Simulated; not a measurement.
# Ti: single points about a listed cell, part 2 of 2

Aim: see how energy, forces, stress and gap of Ti answer to random distortions, further strains and shifts, swapped elements, distortions that keep the symmetry. Nothing is relaxed unless a step says so.

DFT PBE, scalar-relativistic, plane waves, PAW.

### Step 6. Random moves and strain, cell strained

What differs from the listed cell: strain xx, yy, zz, yz, xz, xy = +5.1, +1.4, +6.8, +2.0, +0.7, -0.1 %; atoms moved by 0.25 Å root mean square, at most 0.25 Å.

Contents of input.yaml:

```yaml
crystal:
  lattice:
    - [3.099474252, -0.002743498, 0.0202369853]
    - [-1.552113065, 2.5922693287, 0.0422032602]
    - [0.03214596, 0.09596928, 5.00282046]
  atoms:
    - { symbol: Ti, position: [0.3693979528, 0.6368636285, 0.2894067435] }
    - { symbol: Ti, position: [0.6306020472, 0.3631363715, 0.7105932565] }
basis:
  ecutwfc: 420
kpoints:
  mp_grid: { grid: [14, 14, 8] }
hamiltonian:
  xc: pbe
scf:
  occupations: { method: gaussian, width: 0.1 }
output:
  forces: true
  stress: true
  eigenvalues: true
```

Started as:

```sh
$ dft run input.yaml --threads 1 --pin off --max-ram 1331MiB --backend cpu --events-out ev --progress --plain --runs-dir out
```

The program printed, cut to the lines that bear on the results:

```text
Warning: RAYON_NUM_THREADS=1 ignored (pool sized by the plan → 1); use --threads N
[...]
Pseudopotentials: kind: paw
Pseudopotential: Ti, paw, valence charge 12, recommended cutoff 420 eV (normal), Ti.paw
Functional definition: PBE
[...]
Crystal: 2 atoms, lattice volume = 40.157 Å³
Basis set: ecut = 420 eV, 767 PW (Γ), exchange–correlation on 48×48×72 points (8 copies of the dense FFT grid, shifted against one another)
Bands: 16, of which v1, the nominal top of the filled ones, is band 12 counted from 1 (11 counted from 0)
Symmetry: 2 space group operations
Space group: P-1 (ITA 2), of the structure as read, at distance tolerance 3.4e-5 Å
k-points: 788 of 1568
[...]
SCF iter   1: F=—  HF=-4998.883630 eV  |F-HF|=—  |Δ(HF+E_count)|=         —  Δρ=4.92e-3  dr2=1.02e-2  ethr=1.77e-3  ⟨swp⟩=3.7  Hψ=52012  notcnv=0
[...]
SCF iter   7: F=-4998.882361 eV  HF=-4998.882361 eV  |F-HF|=3.31e-9  |Δ(HF+E_count)|=   7.17e-8  Δρ=2.46e-6  dr2=5.03e-9  ethr=4.17e-10  ⟨swp⟩=4.9  Hψ=47844  notcnv=0
[...]
SCF converged after 7 iterations
Free energy (F): -4998.882361 eV
[...]
E sigma→0 (E₀):  -4998.876006 eV
Entropy (-TS):   -0.012711 eV (-6.356 meV/atom)
Fermi energy:    11.179021 eV
[...]
--- Forces (eV/Å), atoms counted from 1 ---
  atom   1  Ti    -0.42450915     0.24204812    -1.02597749
  atom   2  Ti     0.42450915    -0.24204812     1.02597749
[...]
--- Stress (GPa, compression-positive) ---
       -7.918910      -2.971505       2.503204
       -2.971505      -9.698001      -2.267716
        2.503206      -2.267715      -7.402813
  P = ⅓ Tr σ = -8.3399 GPa (-83.399 kbar)
--- Band table (eV; the first three rows and the last of 788) ---
  k-point 0: bands = ["-45.8040", "-45.6578", "-22.3554", "-21.8500", "-21.7961", "-21.7893", "-21.7707", "-21.6221", "5.4694", "8.7315", "10.9326", "11.6166", "11.8838", "12.0234", "12.0430", "12.5999"]
[...]
```

Run time: 46 s. Hardware: 1 thread of an x86-64 CPU, shared host; peak memory 0.7 GiB.

Sizes of the forces (eV/Å): Ti1 1.14, Ti2 1.14.

### Step 7. One element swapped, cell strained: Ti → Zn, first probe

The change: Zn takes all sites of Ti, and lengths are scaled by 0.857 as a first guess of the size; strain xx, yy, zz, yz, xz, xy = +1.9, +1.9, +1.9, +0.0, +0.0, +0.0 %.

Contents of input.yaml:

```yaml
crystal:
  lattice:
    - [2.5780654489, 0.0, 0.0]
    - [-1.2890327245, 2.2326701714, 0.0]
    - [0.0, 0.0, 4.0951943918]
  atoms:
    - { symbol: Zn, position: [0.3333333333, 0.6666666667, 0.25] }
    - { symbol: Zn, position: [0.6666666667, 0.3333333333, 0.75] }
basis:
  ecutwfc: 420
kpoints:
  mp_grid: { grid: [9, 9, 4] }
hamiltonian:
  xc: pbe
scf:
  occupations: { method: gaussian, width: 0.1 }
output:
  forces: true
  stress: true
  eigenvalues: true
```

Started as:

```sh
$ dft run input.yaml --threads 1 --pin off --max-ram 1331MiB --backend cpu --events-out ev --progress --plain --runs-dir out
```

The program printed, cut to the lines that bear on the results:

```text
Warning: RAYON_NUM_THREADS=1 ignored (pool sized by the plan → 1); use --threads N
[...]
[... 1 set-up line as earlier in the session ...]
Pseudopotential: Zn, paw, valence charge 12, recommended cutoff 420 eV (normal), Zn.paw
[... 1 set-up line as earlier in the session ...]
[...]
Crystal: 2 atoms, lattice volume = 23.572 Å³
Basis set: ecut = 420 eV, 463 PW (Γ), exchange–correlation on 36×36×60 points (8 copies of the dense FFT grid, shifted against one another)
Bands: 16, of which v1, the nominal top of the filled ones, is band 12 counted from 1 (11 counted from 0)
Symmetry: 24 space group operations
Space group: P63/mmc (ITA 194), of the structure as read, at distance tolerance 2.9e-5 Å
k-points: 36 of 324
[...]
SCF iter   1: F=—  HF=-6637.518613 eV  |F-HF|=—  |Δ(HF+E_count)|=         —  Δρ=1.51e-3  dr2=3.13e-4  ethr=1.77e-3  ⟨swp⟩=5.0  Hψ=2838  notcnv=0
[...]
SCF iter   6: F=-6637.519289 eV  HF=-6637.519289 eV  |F-HF|=5.46e-11  |Δ(HF+E_count)|=  3.75e-10  Δρ=1.41e-6  dr2=1.29e-10  ethr=9.32e-12  ⟨swp⟩=1.6  Hψ=1933  notcnv=0
[...]
SCF converged after 6 iterations
Free energy (F): -6637.519289 eV
[...]
E sigma→0 (E₀):  -6637.517877 eV
Entropy (-TS):   -0.002824 eV (-1.412 meV/atom)
Fermi energy:    15.701955 eV
[...]
--- Forces (eV/Å), atoms counted from 1 ---
  atom   1  Zn     0.00000000     0.00000000     0.00000000
  atom   2  Zn    -0.00000000    -0.00000000     0.00000000
[...]
--- Stress (GPa, compression-positive) ---
       30.252404       0.000000       0.000000
       -0.000000      30.252404       0.000000
        0.000000       0.000000      35.254490
  P = ⅓ Tr σ = 31.9198 GPa (319.198 kbar)
--- Band table (eV; the first three rows and the last of 36) ---
  k-point 0: bands = ["2.7696", "5.7146", "6.9912", "6.9912", "7.0080", "7.1504", "7.1504", "7.2851", "7.2851", "7.9182", "7.9182", "11.5018", "14.9291", "32.7033", "32.7033", "33.8175"]
[...]
```

Wall time 1.9 s (1 thread of an x86-64 CPU, shared host); peak memory 0.3 GiB.

### Step 8. One element swapped, cell strained: Ti → Zn

input.yaml, as its differences from that of step 7:

```diff
@@ -11,3 +11,3 @@
 kpoints:
-  mp_grid: { grid: [9, 9, 4] }
+  mp_grid: { grid: [18, 18, 10] }
 hamiltonian:
```

Started as:

```sh
$ dft run input.yaml --threads 1 --pin off --max-ram 1331MiB --backend cpu --events-out ev --progress --plain --runs-dir out
```

The program printed, cut to the lines that bear on the results:

```text
Warning: RAYON_NUM_THREADS=1 ignored (pool sized by the plan → 1); use --threads N
[...]
[... 3 set-up lines as earlier in the session ...]
[...]
Crystal: 2 atoms, lattice volume = 23.572 Å³
Basis set: ecut = 420 eV, 463 PW (Γ), exchange–correlation on 36×36×60 points (8 copies of the dense FFT grid, shifted against one another)
Bands: 16, of which v1, the nominal top of the filled ones, is band 12 counted from 1 (11 counted from 0)
[... 2 set-up lines as earlier in the session ...]
k-points: 222 of 3240
[...]
SCF iter   1: F=—  HF=-6637.538400 eV  |F-HF|=—  |Δ(HF+E_count)|=         —  Δρ=1.44e-3  dr2=2.72e-4  ethr=1.77e-3  ⟨swp⟩=5.1  Hψ=17361  notcnv=0
[...]
SCF iter   6: F=-6637.539077 eV  HF=-6637.539077 eV  |F-HF|=8.58e-10  |Δ(HF+E_count)|=   4.26e-9  Δρ=3.11e-6  dr2=5.92e-10  ethr=5.24e-11  ⟨swp⟩=2.4  Hψ=13632  notcnv=0
[...]
SCF converged after 6 iterations
Free energy (F): -6637.539077 eV
[...]
E sigma→0 (E₀):  -6637.537941 eV
Entropy (-TS):   -0.002272 eV (-1.136 meV/atom)
Fermi energy:    15.912658 eV
[...]
--- Forces (eV/Å), atoms counted from 1 ---
  atom   1  Zn     0.00000000     0.00000000     0.00000000
  atom   2  Zn    -0.00000000    -0.00000000     0.00000000
[...]
--- Stress (GPa, compression-positive) ---
       30.704124      -0.000000       0.000000
       -0.000000      30.704124       0.000000
        0.000000       0.000000      34.636381
  P = ⅓ Tr σ = 32.0149 GPa (320.149 kbar)
--- Band table (eV; the first three rows and the last of 222) ---
  k-point 0: bands = ["2.7699", "5.7175", "6.9954", "6.9954", "7.0107", "7.1547", "7.1547", "7.2885", "7.2885", "7.9218", "7.9218", "11.5006", "14.9308", "32.7037", "32.7037", "33.8182"]
[...]
```

It took 8.6 s on 1 thread of an x86-64 CPU, shared host; peak memory 0.37 GiB.

### Step 9. A change within the space group

The change: strain xx, yy, zz, yz, xz, xy = -3.1, -3.1, -4.6, +0.0, +0.0, +0.0 %.

Contents of input.yaml:

```yaml
crystal:
  lattice:
    - [2.8576924273, 0.0, 0.0]
    - [-1.4288462137, 2.4748342383, 0.0]
    - [0.0, 0.0, 4.46908506]
  atoms:
    - { symbol: Ti, position: [0.3333333333, 0.6666666667, 0.25] }
    - { symbol: Ti, position: [0.6666666667, 0.3333333333, 0.75] }
basis:
  ecutwfc: 420
kpoints:
  mp_grid: { grid: [18, 18, 10] }
hamiltonian:
  xc: pbe
scf:
  occupations: { method: gaussian, width: 0.1 }
output:
  forces: true
  stress: true
  eigenvalues: true
```

Started as:

```sh
$ dft run input.yaml --threads 1 --pin off --max-ram 1331MiB --backend cpu --events-out ev --progress --plain --runs-dir out
```

The program printed, cut to the lines that bear on the results:

```text
Warning: RAYON_NUM_THREADS=1 ignored (pool sized by the plan → 1); use --threads N
[...]
[... 3 set-up lines as earlier in the session ...]
[...]
Crystal: 2 atoms, lattice volume = 31.607 Å³
Basis set: ecut = 420 eV, 615 PW (Γ), exchange–correlation on 40×40×60 points (8 copies of the dense FFT grid, shifted against one another)
Bands: 16, of which v1, the nominal top of the filled ones, is band 12 counted from 1 (11 counted from 0)
[... 1 set-up line as earlier in the session ...]
Space group: P63/mmc (ITA 194), of the structure as read, at distance tolerance 3.2e-5 Å
k-points: 222 of 3240
[...]
SCF iter   1: F=—  HF=-4999.221363 eV  |F-HF|=—  |Δ(HF+E_count)|=         —  Δρ=5.82e-3  dr2=5.12e-3  ethr=1.77e-3  ⟨swp⟩=3.5  Hψ=14150  notcnv=0
[...]
the search or the solves at the SCF's close seem to have found levels that the self-consistency loop had missed (the run counts 1). By its estimate they hold under 1e-12 electrons; where the run keeps them, the occupations were computed again with them
[...]
SCF converged after 6 iterations
Free energy (F): -4999.220126 eV
[...]
E sigma→0 (E₀):  -4999.215659 eV
Entropy (-TS):   -0.008935 eV (-4.468 meV/atom)
Fermi energy:    14.948279 eV
[...]
--- Forces (eV/Å), atoms counted from 1 ---
  atom   1  Ti     0.00000000    -0.00000000     0.00000000
  atom   2  Ti    -0.00000000     0.00000000     0.00000000
[...]
--- Stress (GPa, compression-positive) ---
       12.120454       0.000000       0.000000
        0.000000      12.120454       0.000000
        0.000000       0.000000      13.986800
  P = ⅓ Tr σ = 12.7426 GPa (127.426 kbar)
--- Band table (eV; the first three rows and the last of 222) ---
  k-point 0: bands = ["-41.7313", "-41.5200", "-18.4727", "-17.6148", "-17.6148", "-17.4884", "-17.4721", "-17.4721", "8.5609", "12.0107", "15.7378", "15.7378", "15.9844", "16.1143", "16.3382", "16.3382"]
[...]
```

It took 13 s on 1 thread of an x86-64 CPU, shared host; peak memory 0.41 GiB.

### Step 10. Summary of results

This closing draws on all 2 parts.

| step | case | energy (meV/atom) | pressure (GPa) | largest force (eV/Å) | gap on the mesh (eV) |
| --- | --- | --- | --- | --- | --- |
| 2 | a distortion of lower symmetry | +0.0 | -3.5 | 2.25 | 0.00 |
| 3 | a random distortion, cell strained | -180.1 | -10.7 | 0.53 | 0.00 |
| 4 | a distortion of lower symmetry | -252.2 | 6.0 | 0.95 | 0.00 |
| 5 | a random distortion, cell strained | -239.0 | -11.1 | 0.26 | 0.00 |
| 6 | random moves and strain, cell strained | -132.3 | -8.3 | 1.14 | 0.00 |
| 8 | one element swapped, cell strained: Ti → Zn | n/a | 32.0 | 0.00 | 0.00 |
| 9 | a change within the space group | -302.2* | 12.7 | 0.00 | 0.00 |

Energies are counted from step 2, with the smearing taken to zero; a star marks another k mesh, which can shift energies by itself, so starred rows don't rank against the others. Other atoms or functionals have another zero of energy (n/a). A gap of 0.00 means none on the mesh at this level.

Among the distorted cells of the listed formula and level the largest force, 2.25 eV/Å, comes in step 2, shared by 2 atoms. The distorted cells of the listed formula and level show no gap on the mesh.
